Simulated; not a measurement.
**NbGa3: stress in a strained cell**

NbGa3 is deformed so: equal xx and yy strain of +2 %. What stress and forces result, by LAPW, PAW and all-electron datasets made for the crystal?

Computed with an electronic-structure code (DFT LDA, scalar-relativistic, unless a step's input says otherwise).

## (1) The starting structure

It takes space group I4/mmm (No. 139, tetragonal). The conventional cell has a = 3.793 Å, b = 3.793 Å, c = 8.705 Å, α = 90.00°, β = 90.00°, γ = 90.00°. Nb (site symmetry 4/mmm) has 12 Ga at 2.68 to 2.89 Å as nearest neighbours. Ga (site symmetry 4/mmm) is surrounded by 4 Nb at 2.68 Å and 8 Ga at 2.89 Å. Ga (site symmetry -4m2) has 8 Ga at 2.68 to 2.89 Å and 4 Nb at 2.89 Å as nearest neighbours.

Coordinates:

```
Nb Ga
1.0
    -1.89650    1.89650    4.35245
     1.89650   -1.89650    4.35245
     1.89650    1.89650   -4.35245
Nb Ga
1 3
Direct
  0.00000 0.00000 0.00000
  0.50000 0.50000 0.00000
  0.75000 0.25000 0.50000
  0.25000 0.75000 0.50000
```

Atoms are numbered in the order of the input: Nb1, Ga2, Ga3, Ga4.

## (2) The deformed structure

Space group I4/mmm before, I4/mmm after.

## (3) All-electron LAPW

Contents of input.yaml:

```yaml
crystal:
  lattice:
    - [-1.93443, 1.93443, 4.35245]
    - [1.93443, -1.93443, 4.35245]
    - [1.93443, 1.93443, -4.35245]
  atoms:
    - { symbol: Nb, position: [0.0, 0.0, 0.0] }
    - { symbol: Ga, position: [0.5, 0.5, 0.0] }
    - { symbol: Ga, position: [0.75, 0.25, 0.5] }
    - { symbol: Ga, position: [0.25, 0.75, 0.5] }
kpoints:
  mp_grid: { grid: [14, 14, 14] }
  band_path:
    path:
      - [0.0, 0.0, 0.0]
      - [0.0, 0.0, 0.5]
      - [0.25, 0.25, 0.25]
      - [0.0, 0.5, 0.0]
      - [0.0, 0.0, 0.0]
      - [0.5, 0.5, -0.5]
      - [0.2993831132, 0.7006168868, -0.2993831132]
      - [-0.2993831132, 0.2993831132, 0.2993831132]
      - [0.0, 0.0, 0.0]
    npoints: 5
scf:
  occupations: { method: fermi_dirac, width: 0.05 }
hamiltonian:
  xc: lda
  pseudopotentials: { kind: all_electron, lapw: { basis_error: 0.0005 } }
output:
  forces: true
  stress: true
  eigenvalues: true
```

On the command line:

```sh
dft run input.yaml --threads 1 --pin off --max-ram 4096MiB --backend cpu --events-out ev --progress --plain --runs-dir out
```

What it wrote, cut to the lines that bear on the results:

```text
LAPW: plane waves up to 8.347 Å⁻¹, error target 5.0e-4 eV per atom; small_component_spin mean_spin; Ga in spheres of 1.368 Å, 21 of its electrons in bands, Dirac shells []; Nb in spheres of 1.368 Å, 29 of its electrons in bands, Dirac shells []
[...]
Pseudopotentials: kind: all_electron
Pseudopotential: Nb, LAPW, valence charge 29, Koelling and Harmon's equation, gaussian nucleus
Pseudopotential: Ga, LAPW, valence charge 21, Koelling and Harmon's equation, gaussian nucleus
Functional definition: SPW92
[...]
Crystal: 4 atoms, lattice volume = 65.148 Å³
Basis set: ecut = 265.4204459715301 eV, 615 PW (Γ), FFT grids on a1+a3, a2+a3, a3, exchange–correlation at level 2
Bands: 56, of which v1, the nominal top of the filled ones, is band 46 counted from 1 (45 counted from 0)
Symmetry: 16 space group operations
Space group: I4/mmm (ITA 139), of the structure as read, at distance tolerance 4.0e-5 Å
k-points: 244 of 2744
[...]
SCF iter   1: F=—  HF=-262310.080960 eV  |F-HF|=—  |Δ(HF+E_count)|=         —  Δρ=3.60e-2  dr2=1.24e0  ethr=1.35e-3  ⟨swp⟩=2.0  Hψ=83958  notcnv=0
[...]
the basis was enlarged: its passes take 480.0 KiB over the memory plan, 1 of 1 planned eigensolver slots
[...]
SCF iter  11: F=-262309.216890 eV  HF=-262309.216890 eV  |F-HF|=3.00e-8  |Δ(HF+E_count)|=   1.19e-8  Δρ=6.38e-6  dr2=2.67e-8  ethr=1.93e-10  ⟨swp⟩=2.0  Hψ=39384  notcnv=0
[...]
NSCF: frozen V_eff on 41 k-points
SCF converged after 11 iterations
Free energy (F): -262309.216890 eV
[...]
E sigma→0 (E₀):  -262309.213668 eV
Entropy (-TS):   -0.006445 eV (-1.611 meV/atom)
Fermi energy:    16.199908 eV
[...]
--- Forces (eV/Å), atoms counted from 1 ---
  atom   1  Nb     0.00000000     0.00000000     0.00000000
  atom   2  Ga    -0.00000000     0.00000000    -0.00000000
  atom   3  Ga     0.00000000     0.00000000     0.00000000
  atom   4  Ga    -0.00000000     0.00000000    -0.00000000
[...]
--- Stress (GPa, compression-positive) ---
      -11.514780       0.000000       0.000000
        0.000000     -11.514780      -0.000000
        0.000000      -0.000000      -6.336047
  P = ⅓ Tr σ = -9.7885 GPa (-97.885 kbar)
--- Band table (eV; the first three rows and the last of 244) ---
[...]
```

It took 4.9 min on 1 thread of Arm Neoverse V1, shared host; peak memory 1.9 GiB.

Result: pressure -9.79 GPa; no gap.

## (4) PAW on the default files

Contents of input.yaml:

```yaml
crystal:
  lattice:
    - [-1.93443, 1.93443, 4.35245]
    - [1.93443, -1.93443, 4.35245]
    - [1.93443, 1.93443, -4.35245]
  atoms:
    - { symbol: Nb, position: [0.0, 0.0, 0.0] }
    - { symbol: Ga, position: [0.5, 0.5, 0.0] }
    - { symbol: Ga, position: [0.75, 0.25, 0.5] }
    - { symbol: Ga, position: [0.25, 0.75, 0.5] }
kpoints:
  mp_grid: { grid: [14, 14, 14] }
scf:
  occupations: { method: fermi_dirac, width: 0.05 }
hamiltonian:
  xc: lda
  pseudopotentials: { kind: paw }
output:
  forces: true
  stress: true
  eigenvalues: true
  efg: { contact_densities: true }
  write_density: true
  write_potential: true
  elf: true
  volumetric_format: npy
```

On the command line:

```sh
dft run input.yaml --threads 1 --pin off --max-ram 4096MiB --backend cpu --events-out ev --progress --plain --runs-dir out
```

What it wrote, cut to the lines that bear on the results:

```text
Nb: output.efg is read without spin–orbit coupling, which moves field gradients at and beside such atoms by some per cent and up to a factor of two; PAW files take it under magnetization.noncollinear and magnetization.spin_orbit
[...]
Pseudopotentials: kind: paw
Pseudopotential: Nb, paw, valence charge 13, recommended cutoff 420 eV (normal)
Pseudopotential: Ga, paw, valence charge 13, recommended cutoff 420 eV (normal)
[... 1 set-up line as earlier in the session ...]
[...]
Crystal: 4 atoms, lattice volume = 65.148 Å³
Basis set: ecut = 420 eV, 1299 PW (Γ)
Bands: 32, of which v1, the nominal top of the filled ones, is band 26 counted from 1 (25 counted from 0)
[... 2 set-up lines as earlier in the session ...]
k-points: 244 of 2744
[...]
--- Stress (GPa, compression-positive) ---
      -11.546775       0.000000       0.000000
        0.000000     -11.546775       0.000000
        0.000000       0.000000      -6.364644
  P = ⅓ Tr σ = -9.8194 GPa (-98.194 kbar)
--- PAW observables at the nuclei: V_zz in 10²¹ V/m², potentials from the cell's mean, atoms counted from 1 ---
  atom   1  Nb V_zz =    -8.142022   η = 0.0000   by run symmetry: allowed
            electrostatic potential = -6140.583868 V   contact ρ = 538554.205737 e/Å³
  atom   2  Ga V_zz =   +11.446711   η = 0.0000   by run symmetry: allowed
            electrostatic potential = -4137.480229 V   contact ρ = 186483.907668 e/Å³
  atom   3  Ga V_zz =    -2.943077   η = 0.0000   by run symmetry: allowed
            electrostatic potential = -4137.544338 V   contact ρ = 186470.379687 e/Å³
  atom   4  Ga V_zz =    -2.943077   η = 0.0000   by run symmetry: allowed
            electrostatic potential = -4137.544338 V   contact ρ = 186470.379687 e/Å³
--- Band table (eV; the first three rows and the last of 244) ---
[...]
```

It took 40 s on 1 thread of Arm Neoverse V1, shared host; peak memory 0.63 GiB.

Read from it: pressure -9.82 GPa; no gap; Vzz Nb1 -8.14 (η = 0.00), Ga2 11.45 (η = 0.00), Ga3 -2.94 (η = 0.00) (10²¹ V/m²).

The fields are shown in the conventional cell of this run's space group, carried over from its grid by interpolation.

Density in a lattice plane of the grid's cell (edges 3.87 and 8.70 Å, at 0.000 of the third edge), which holds Nb and Ga.

Ten even steps from '0' (0.10 e/Å³) to '9' (52.09 e/Å³):
```
0000000000
0000000000
0000000000
0000010000
0000292000
0000010000
0000000000
0000000000
1000000000
9200000002
1000000000
0000000000
0000000000
0000010000
0000292000
0000010000
0000000000
0000000000
0000000000
0000000000
```
Columns run along the first of these edges and rows up along the second, over one cell in 10 and 20 even steps from the bottom left corner. Atoms in the plane (fractional): Nb at (0.00, 0.00), Ga at (0.00, 0.50), Ga at (0.50, 0.75), Ga at (0.50, 0.25).

ELF in the same plane.

Ten even steps from ' ' (0.04) to '@' (0.76):
```
%%@@++..::==::..++@@
**==::--======--::==
..::====------====::
--====--..  ..--====
::----::  ==  ::----
  ..----..  ..----..
....--------------..
::::--==++==++==--::
  ..--++======++--..
**  --++==--==++--  
  ..--++======++--..
::::--==++==++==--::
....--------------..
  ..----..  ..----..
::----::  ==  ::----
--====--..  ..--====
..::====------====::
**==::--======--::==
%%@@++..::==::..++@@
  %%##  ..--..  ##%%
```
Columns run along the first of these edges and rows up along the second, over one cell in 10 and 20 even steps from the bottom left corner. Atoms in the plane (fractional): Nb at (0.00, 0.00), Ga at (0.00, 0.50), Ga at (0.50, 0.75), Ga at (0.50, 0.25).

Both are smooth fields of the valence electrons: close to the nuclei they are not physical.

Outside the cores ELF peaks at 0.46 between the atoms, 1.5 Å from Ga; 0.45 beside Ga, off the lines to its neighbours, 1.4 Å from Ga.

## (5) Datasets made for this crystal

input.yaml: that of step 4 with these lines changed.

```diff
@@ -16,3 +16,3 @@
   xc: lda
-  pseudopotentials: { kind: paw }
+  pseudopotentials: { kind: all_electron, datasets: crystal }
 output:
@@ -22,5 +22 @@
   efg: { contact_densities: true }
-  write_density: true
-  write_potential: true
-  elf: true
-  volumetric_format: npy
```

On the command line:

```sh
dft run input.yaml --threads 1 --pin off --max-ram 4096MiB --backend cpu --events-out ev --progress --plain --runs-dir out
```

What it wrote, cut to the lines that bear on the results:

```text
[...]
Nb: output.efg is read without spin–orbit coupling, which moves field gradients at and beside such atoms by some per cent and up to a factor of two; PAW files take it under magnetization.noncollinear and magnetization.spin_orbit
[...]
[... 1 set-up line as earlier in the session ...]
Pseudopotential: Nb, paw, valence charge 13, recommended cutoff 260 eV (normal), Koelling and Harmon's equation, gaussian nucleus
Pseudopotential: Ga, paw, valence charge 13, recommended cutoff 260 eV (normal), Koelling and Harmon's equation, gaussian nucleus
[... 1 set-up line as earlier in the session ...]
[...]
Crystal: 4 atoms, lattice volume = 65.148 Å³
Basis set: ecut = 260 eV, 607 PW (Γ)
Bands: 32, of which v1, the nominal top of the filled ones, is band 26 counted from 1 (25 counted from 0)
[... 2 set-up lines as earlier in the session ...]
[...]
--- Stress (GPa, compression-positive) ---
      -11.514336       0.000000       0.000000
        0.000000     -11.514336       0.000000
        0.000000      -0.000000      -6.335983
  P = ⅓ Tr σ = -9.7882 GPa (-97.882 kbar)
--- PAW observables at the nuclei: V_zz in 10²¹ V/m², potentials from the cell's mean, atoms counted from 1 ---
  atom   1  Nb V_zz =    -8.296357   η = 0.0000   by run symmetry: allowed
            electrostatic potential = -6136.536274 V   contact ρ = 538603.224680 e/Å³
  atom   2  Ga V_zz =   +11.417610   η = 0.0000   by run symmetry: allowed
            electrostatic potential = -4134.044126 V   contact ρ = 186550.504365 e/Å³
  atom   3  Ga V_zz =    -2.959448   η = 0.0000   by run symmetry: allowed
            electrostatic potential = -4134.119088 V   contact ρ = 186536.958668 e/Å³
  atom   4  Ga V_zz =    -2.959448   η = 0.0000   by run symmetry: allowed
            electrostatic potential = -4134.119088 V   contact ρ = 186536.958668 e/Å³
--- Band table (eV; the first three rows and the last of 244) ---
[... band rows left out ...]
[...]
```

Wall time 94 s (1 thread of Arm Neoverse V1, shared host); peak memory 1.4 GiB.

Result: pressure -9.79 GPa; no gap; Vzz Nb1 -8.30 (η = 0.00), Ga2 11.42 (η = 0.00), Ga3 -2.96 (η = 0.00) (10²¹ V/m²).

## (6) Side by side

Stress (GPa, compression positive):

```
          method      xx      yy     zz    yz    xz    xy
            LAPW  -11.51  -11.51  -6.34  0.00  0.00  0.00
             PAW  -11.55  -11.55  -6.36  0.00  0.00  0.00
crystal datasets  -11.51  -11.51  -6.34  0.00  0.00  0.00
```

```
          method  pressure (GPa)  Vzz Nb1 (10²¹ V/m²)  Vzz Ga2 (10²¹ V/m²)  Vzz Ga3 (10²¹ V/m²)  SCF cycles, all passes
            LAPW           -9.79                    –                    –                    –                      11
             PAW           -9.82                -8.14                11.45                -2.94                       7
crystal datasets           -9.79                -8.30                11.42                -2.96                      10
```

## (7) Summary of results

| quantity | value |
| --- | --- |
| pressure | LAPW -9.79, PAW -9.82, crystal datasets -9.79 GPa |
| largest shear or deviatoric stress (LAPW) | 3.45 GPa |

**Reading.** The largest part of the stress beyond the pressure is 3.45 GPa in size, in the zz component; the atoms are carried along and not relaxed. No run of the undeformed cell stands beside it, so the pressure holds what the given cell had before the change. PAW: stress within 0.03 GPa of LAPW. Crystal datasets: stress within 0.01 GPa of LAPW.
